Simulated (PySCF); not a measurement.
# HBr (hydrogen bromide) at B3LYP/cc-pVTZ

Aim: the vertical singlet–triplet gap of HBr (hydrogen bromide) at B3LYP/cc-pVTZ, from 2 runs. 

The calculation is run with PySCF 2.14.0.

8 further runs of the same task are left out: 8 set aside as unsound or not needed.

**What was measured.**

NIST CCCBDB quotes, for the gas: dipole moment 0.83 D.

The runs below are set against these values where they give the same quantity.

## 1. Starting point

HBr has 2 atoms, charge 0, and is taken as a singlet. SMILES: `Br`. The shape is that of a PBE0-D4/def2-TZVP optimisation.

Bond lengths: Br1–H2 1.420 Å.

## 2. A single-point energy at B3LYP/cc-pVTZ

The input, calc.py:

```python
from pyscf import gto, dft

system = gto.M(
    atom='Br -0.603220 0.217960 -0.305050; H 0.603220 -0.217960 0.305050',
    verbose=4,
    charge=0,
    basis='cc-pvtz',
    max_memory=1860,
)

mf = dft.RKS(system, xc='b3lyp')
mf.conv_tol = 1e-10
mf.grids.level = 5
mf.kernel()
if not mf.converged:
    mf = mf.newton().run(mf.mo_coeff, mf.mo_occ)

e_tot = mf.e_tot
print('E = %.10f Eh' % e_tot)
```

Launch:

```console
$ OMP_NUM_THREADS=1 python calc.py
```

Log:

```text
PySCF version 2.14.0

[INPUT] num. atoms = 2
[INPUT] num. electrons = 36
[INPUT] charge = 0
[INPUT] spin (= nelec alpha-beta = 2S) = 0
[INPUT] symmetry False subgroup None
[INPUT] Mole.unit = angstrom
[INPUT] Symbol           X                Y                Z      unit          X                Y                Z       unit  Magmom
[INPUT]  1 Br    -0.603220000000   0.217960000000  -0.305050000000 AA   -1.139920592860   0.411884706110  -0.576460954299 Bohr   0.0
[INPUT]  2 H      0.603220000000  -0.217960000000   0.305050000000 AA    1.139920592860  -0.411884706110   0.576460954299 Bohr   0.0

nuclear repulsion = 13.0387500136477
number of shells = 16
number of NR pGTOs = 127
number of NR cGTOs = 57
basis = cc-pvtz
ecp = {}

******** <class 'pyscf.dft.rks.RKS'> ********
method = RKS
initial guess = minao
damping factor = 0
level_shift factor = 0
DIIS = <class 'pyscf.scf.diis.CDIIS'>
diis_start_cycle = 1
diis_space = 8
diis_damp = 0
SCF conv_tol = 1e-10
SCF conv_tol_grad = None
SCF max_cycles = 50
direct_scf = True
direct_scf_tol = 1e-13
XC library pyscf.dft.libxc version 7.0.0
    S. Lehtola, C. Steigemann, M. J.T. Oliveira, and M. A.L. Marques.,  SoftwareX 7, 1–5 (2018)
XC functionals = b3lyp
    P. J. Stephens, F. J. Devlin, C. F. Chabalowski, and M. J. Frisch.,  J. Phys. Chem. 98, 11623 (1994)
radial grids:
    Treutler-Ahlrichs [JCP 102, 346 (1995); DOI:10.1063/1.469408] (M4) radial grids

becke partition: Becke, JCP 88, 2547 (1988); DOI:10.1063/1.454033
pruning grids: <function nwchem_prune>
grids dens level: 5
symmetrized grids: False
atomic radii adjust function: <function treutler_atomic_radii_adjust>
small_rho_cutoff = 0
Set gradient conv threshold to 1e-05
Initial guess from minao.
tot grids = 68280
init E= -2573.76826104723
  HOMO = -0.326529197238713  LUMO = -0.0303266266401305  gap/eV = 8.06008
cycle= 1 E= -2574.8281182169  delta_E= -1.06  |g|= 0.211  |ddm|= 1.08
  HOMO = -0.300079586779199  LUMO = -0.0275118710350046  gap/eV = 7.41695
cycle= 2 E= -2574.83153277537  delta_E= -0.00341  |g|= 0.127  |ddm|= 0.28
  HOMO = -0.313515045967945  LUMO = -0.0199693945070489  gap/eV = 7.98778
cycle= 3 E= -2574.83576460128  delta_E= -0.00423  |g|= 0.0413  |ddm|= 0.128
  HOMO = -0.311492280676307  LUMO = -0.0207623725570008  gap/eV = 7.91116
cycle= 4 E= -2574.83619389299  delta_E= -0.000429  |g|= 0.00263  |ddm|= 0.0282
  HOMO = -0.312171432022027  LUMO = -0.0207764975439684  gap/eV = 7.92926
cycle= 5 E= -2574.83619506526  delta_E= -1.17e-06  |g|= 0.00112  |ddm|= 0.00263
  HOMO = -0.311940043651009  LUMO = -0.0206669647147111  gap/eV = 7.92594
cycle= 6 E= -2574.83619531327  delta_E= -2.48e-07  |g|= 0.000104  |ddm|= 0.0009
  HOMO = -0.311965761417359  LUMO = -0.0206872304958594  gap/eV = 7.92609
cycle= 7 E= -2574.83619531593  delta_E= -2.66e-09  |g|= 3.88e-06  |ddm|= 9.49e-05
  HOMO = -0.311964587345496  LUMO = -0.0206858418899394  gap/eV = 7.92610
cycle= 8 E= -2574.83619531594  delta_E= -1.32e-11  |g|= 5.14e-07  |ddm|= 4.99e-06
  HOMO = -0.311964743959193  LUMO = -0.0206860887315248  gap/eV = 7.92610
Extra cycle  E= -2574.83619531593  delta_E= 9.09e-12  |g|= 4.15e-07  |ddm|= 8.53e-07
converged SCF energy = -2574.83619531593
E = -2574.8361953159 Eh
```

Wall time 2.7 s (1 thread of Arm Neoverse V2, shared host); peak memory 0.27 GiB.

## 3. The triplet, same level

The input, mol.xyz:

```xyz
2
BrH
Br    -0.603220     0.217960    -0.305050
H      0.603220    -0.217960     0.305050
```

The input, job.py:

```python
from pyscf import gto, dft

molecule = gto.M(
    atom='mol.xyz',
    max_memory=1860,
    verbose=4,
    spin=2,
    basis='cc-pvtz',
)

myscf = dft.UKS(molecule, xc='b3lyp')
myscf.grids.level = 5
myscf.conv_tol = 1e-10
myscf.kernel()
if not myscf.converged:
    myscf = myscf.newton().run(myscf.mo_coeff, myscf.mo_occ)

energy = myscf.e_tot
print('E(%s) = %.9f' % ('B3LYP', energy))
```

Launch:

```console
$ OMP_NUM_THREADS=1 python job.py
```

Log:

```text
PySCF version 2.14.0

[INPUT] num. atoms = 2
[INPUT] num. electrons = 36
[INPUT] charge = 0
[INPUT] spin (= nelec alpha-beta = 2S) = 2
[INPUT] symmetry False subgroup None
[INPUT] Mole.unit = angstrom
[INPUT] Symbol           X                Y                Z      unit          X                Y                Z       unit  Magmom
[INPUT]  1 Br    -0.603220000000   0.217960000000  -0.305050000000 AA   -1.139920592860   0.411884706110  -0.576460954299 Bohr   0.0
[INPUT]  2 H      0.603220000000  -0.217960000000   0.305050000000 AA    1.139920592860  -0.411884706110   0.576460954299 Bohr   0.0

nuclear repulsion = 13.0387500136477
number of shells = 16
number of NR pGTOs = 127
number of NR cGTOs = 57
basis = cc-pvtz
ecp = {}

[... 33 lines left out ...]
[... the frontier-level lines of each cycle are left out ...]
[... 1 line left out ...]
[... 5 lines left out ...]
[... 5 lines left out ...]
[... 5 lines left out ...]
[... 5 lines left out ...]
[... 5 lines left out ...]
[... 5 lines left out ...]

cycle= 7 E= -2574.60463727021  delta_E= -6.92e-08  |g|= 4.73e-05  |ddm|= 0.00116


cycle= 8 E= -2574.60463727289  delta_E= -2.69e-09  |g|= 7.97e-06  |ddm|= 0.000309


cycle= 9 E= -2574.60463727293  delta_E= -4e-11  |g|= 9.13e-07  |ddm|= 3.03e-05


Extra cycle  E= -2574.60463727292  delta_E= 1.05e-11  |g|= 5.91e-07  |ddm|= 4.98e-06
converged SCF energy = -2574.60463727292  <S^2> = 2.0030122  2S+1 = 3.0020075
E(B3LYP) = -2574.604637273
```

It took 5.1 s on 1 thread of Arm Neoverse V2, shared host; peak memory 0.28 GiB.

## 4. Results

At B3LYP/cc-pVTZ:

| quantity | value |
| --- | --- |
| singlet: total energy | -2574.83620 Eh |
| singlet: dipole moment | 0.92 D |
| singlet: HOMO energy | -8.49 eV |
| singlet: LUMO energy | -0.56 eV |
| singlet: HOMO–LUMO gap | 7.93 eV |
| triplet: total energy | -2574.60464 Eh |
| triplet: dipole moment | 1.34 D |
| triplet: HOMO energy (highest over α and β) | -2.68 eV |
| triplet: ⟨S²⟩ | 2.003 |
| vertical energy of the triplet above the singlet | 6.301 eV |

In words: At this shape the triplet lies 6.30 eV (145 kcal/mol) above the singlet. At B3LYP/cc-pVTZ: Experiment gives 0.83 D for the dipole moment (NIST CCCBDB), so the computed value is 0.09 D (11 %) too high.
